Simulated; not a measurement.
# CH4Cl2OSi2: a spread of methods and bases, part 2 of 2

Gaussian basis; the settings change from run to run. Earlier steps stand in the parts before.

## Step 9: SPW92/aug-cc-pVDZ

This run has a grid of angular degree 23.

in.yaml

```yaml
crystal:
  periodic: [false, false, false]
  atoms:
    - {symbol: Si, position_ang: [-0.454836, -1.413106, 1.163632]}
    - {symbol: Si, position_ang: [0.778516, -0.013179, -0.235593]}
    - {symbol: O, position_ang: [0.101715, 0.316163, -1.762217]}
    - {symbol: C, position_ang: [0.049591, 1.480024, -0.990456]}
    - {symbol: Cl, position_ang: [1.025634, 2.794918, -1.632002]}
    - {symbol: Cl, position_ang: [-1.589723, 2.025446, -0.647670]}
    - {symbol: H, position_ang: [-1.882686, -1.025437, 1.093343]}
    - {symbol: H, position_ang: [-0.269757, -2.819393, 0.720767]}
    - {symbol: H, position_ang: [0.069482, -1.259045, 2.545245]}
    - {symbol: H, position_ang: [2.255263, -0.137590, -0.252148]}
basis:
  gaussian: {orbitals: aug-cc-pVDZ, final_grid: {core_spheres: 8, valence_spheres: 7, degree: 23}}
hamiltonian: {xc: {name: SPW92}}
output: {forces: true}
```

The run is started by

```
dft run in.yaml --threads 4 --pin off --events-out ev --progress --plain --max-ram 10444MiB
```

The log of the run, cut to the lines that bear on the results:

```text
Functional definition: SPW92
  name "SPW92"
  cite "Dirac, Proc. Camb. Phil. Soc. 26, 376 (1930) doi:10.1017/S0305004100016108"
  cite "Slater, Phys. Rev. 81, 385 (1951) doi:10.1103/PhysRev.81.385"
  cite "Perdew & Wang, Phys. Rev. B 45, 13244 (1992) doi:10.1103/PhysRevB.45.13244"
[...]
1961 factors; their error is unknown
[...]
mean field -43780.90892305 eV, -1608.9187271560 hartree, gradient 1.8e-5 eV, S^2 0.000000; 0 other end points of the search recorded, 0 dependent functions left out
[...]
reference -43780.90899865 eV, -1608.9187299345 hartree; 40, 40 occupied and 150, 150 virtual orbitals, 1961 factors
Total energy: -43780.90899865 eV, -1608.9187299345 hartree
Atom 0 at    -0.454836    -1.413106     1.163632 Å, force     0.195005     0.244635    -0.269720 eV/Å
Atom 1 at     0.778516    -0.013179    -0.235593 Å, force     0.270560    -0.647079     1.539919 eV/Å
Atom 2 at     0.101715     0.316163    -1.762217 Å, force    -0.523841     0.315220    -1.184482 eV/Å
Atom 3 at     0.049591     1.480024    -0.990456 Å, force    -0.101311     0.098734    -0.208531 eV/Å
Atom 4 at     1.025634     2.794918    -1.632002 Å, force     0.121956     0.143116    -0.073474 eV/Å
Atom 5 at    -1.589723     2.025446    -0.647670 Å, force    -0.196079     0.041331     0.057372 eV/Å
Atom 6 at    -1.882686    -1.025437     1.093343 Å, force    -0.384651     0.123519    -0.030161 eV/Å
Atom 7 at    -0.269757    -2.819393     0.720767 Å, force     0.051412    -0.360496    -0.117905 eV/Å
Atom 8 at     0.069482    -1.259045     2.545245 Å, force     0.147597     0.048148     0.347209 eV/Å
Atom 9 at     2.255263    -0.137590    -0.252148 Å, force     0.419352    -0.007129    -0.060227 eV/Å
Dipole moment:     0.173782    -0.493485     0.488870 e Å
```

Wall time 1.1 s (4 threads of Intel Xeon 6975P-C, shared host); peak memory 0.34 GiB.

Largest force 1.692 eV/Å, dipole 3.44 D.

## Step 10: r2SCAN/aug-cc-pVTZ

This run has charge -1, multiplicity 2, restricted open-shell orbitals, rVV10 dispersion.

in.yaml: that of step 9 with these lines changed.

```diff
@@ -14,4 +14,6 @@
 basis:
-  gaussian: {orbitals: aug-cc-pVDZ, final_grid: {core_spheres: 8, valence_spheres: 7, degree: 23}}
-hamiltonian: {xc: {name: SPW92}}
+  gaussian: {orbitals: aug-cc-pVTZ}
+total_charge: -1
+magnetization: {spin_polarized: false, initial_magnetization: 1}
+hamiltonian: {xc: {name: r2SCAN}, dispersion: rvv10}
 output: {forces: true}
```

The command is unchanged.

The log of the run, cut to the lines that bear on the results:

```text
Functional definition: r2SCAN+rVV10
  name "r2SCAN+rVV10"
  cite "Furness, Kaplan, Ning, Perdew & Sun, J. Phys. Chem. Lett. 11, 8208 (2020) doi:10.1021/acs.jpclett.0c02405"
  cite "Furness, Kaplan, Ning, Perdew & Sun, J. Phys. Chem. Lett. 11, 9248 (2020) doi:10.1021/acs.jpclett.0c03077"
  cite "Vydrov & Van Voorhis, J. Chem. Phys. 133, 244103 (2010) doi:10.1063/1.3521275"
  cite "Sabatini, Gorni & de Gironcoli, Phys. Rev. B 87, 041108(R) (2013) doi:10.1103/PhysRevB.87.041108"
  cite "Ning et al., Phys. Rev. B 106, 075422 (2022) doi:10.1103/PhysRevB.106.075422"
  parent "r2scan"
[...]
2028 factors; their error is unknown
[...]
mean field -43944.42096444 eV, -1614.9276838447 hartree, gradient 3.2e-5 eV, S^2 0.750000; 12 other end points of the search recorded, 0 dependent functions left out
[...]
Atom 0 at    -0.454836    -1.413106     1.163632 Å, force     0.964932     0.731616    -0.874826 eV/Å
Atom 1 at     0.778516    -0.013179    -0.235593 Å, force     0.429071    -1.064723     1.861042 eV/Å
Atom 2 at     0.101715     0.316163    -1.762217 Å, force    -0.532608     0.265962    -1.279729 eV/Å
Atom 3 at     0.049591     1.480024    -0.990456 Å, force     0.318743    -0.717773     0.272515 eV/Å
Atom 4 at     1.025634     2.794918    -1.632002 Å, force     0.661617     1.210726    -0.749338 eV/Å
Atom 5 at    -1.589723     2.025446    -0.647670 Å, force    -1.306860     0.529600     0.053588 eV/Å
Atom 6 at    -1.882686    -1.025437     1.093343 Å, force    -0.212957    -0.091164     0.082893 eV/Å
Atom 7 at    -0.269757    -2.819393     0.720767 Å, force    -0.312361    -0.490823     0.339960 eV/Å
Atom 8 at     0.069482    -1.259045     2.545245 Å, force    -0.122764    -0.312413     0.310697 eV/Å
Atom 9 at     2.255263    -0.137590    -0.252148 Å, force     0.113188    -0.061006    -0.016803 eV/Å
Dipole moment:    -0.267739     0.203805     0.089864 e Å
```

Wall time 45 s (4 threads of Intel Xeon 6975P-C, shared host); peak memory 1.6 GiB.

Largest force 2.187 eV/Å.

## Step 11: The runs in one table

```
                level  charge  multiplicity               geometry  functions  energy (eV)   time
       wB97M-V/6-31G*      -1             2   scaled, point charge        114   -43948.229    9 s
   BHLYP/ANO-RCC-VTZP       0             1                relaxed        252   -44062.545   15 s
CAM-B3LYP/aug-pcseg-2       0             1                relaxed        384   -43952.572   15 s
 CAM-B3LYP/cc-pVTZ-DK       0             1                relaxed        252   -44064.155  4.7 s
      wB97/def2-mTZVP       0             1                 scaled        143   -43946.815   12 s
     HSE06/def2-TZVPP       0             1                relaxed        286   -43932.654  4.9 s
CAM-B3LYP/aug-pcseg-2       0             1  relaxed, point charge        384   -43959.636   56 s
    SPW92/aug-cc-pVDZ       0             1                relaxed        190   -43780.909  1.1 s
   r2SCAN/aug-cc-pVTZ      -1             2                relaxed        384   -43944.421   45 s
```

## Step 12: Results

The summary covers parts 1 to 2.

| quantity | value |
| --- | --- |
| runs | 9 |
| quickest | SPW92/aug-cc-pVDZ, 1.1 s |
| slowest | CAM-B3LYP/aug-pcseg-2, 56 s |
| spread of total energies, same state and geometry | 283.2 eV |
| dipole, same state and geometry | 3.44 to 4.03 D |

What this shows: CAM-B3LYP/aug-pcseg-2 took 48 times as long as SPW92/aug-cc-pVDZ. The jobs differ in tasks and options as well as level. Total energies at one charge and spin differ by 283 eV between levels, so only differences within one level mean anything. Some of these runs are scalar-relativistic and others not, which shifts the totals of all-electron atoms past neon by several eV an atom and more; core potentials, where a basis has them, take the core out of the total altogether. At the PBE0-D4/def2-TZVP geometry and in the same state, the sound runs without point charges leave forces up to 1.69 eV/Å (SPW92/aug-cc-pVDZ), against 8.9 eV/Å where the atoms were moved. At that geometry and state the dipole changes by 17 % between the lowest and highest value.
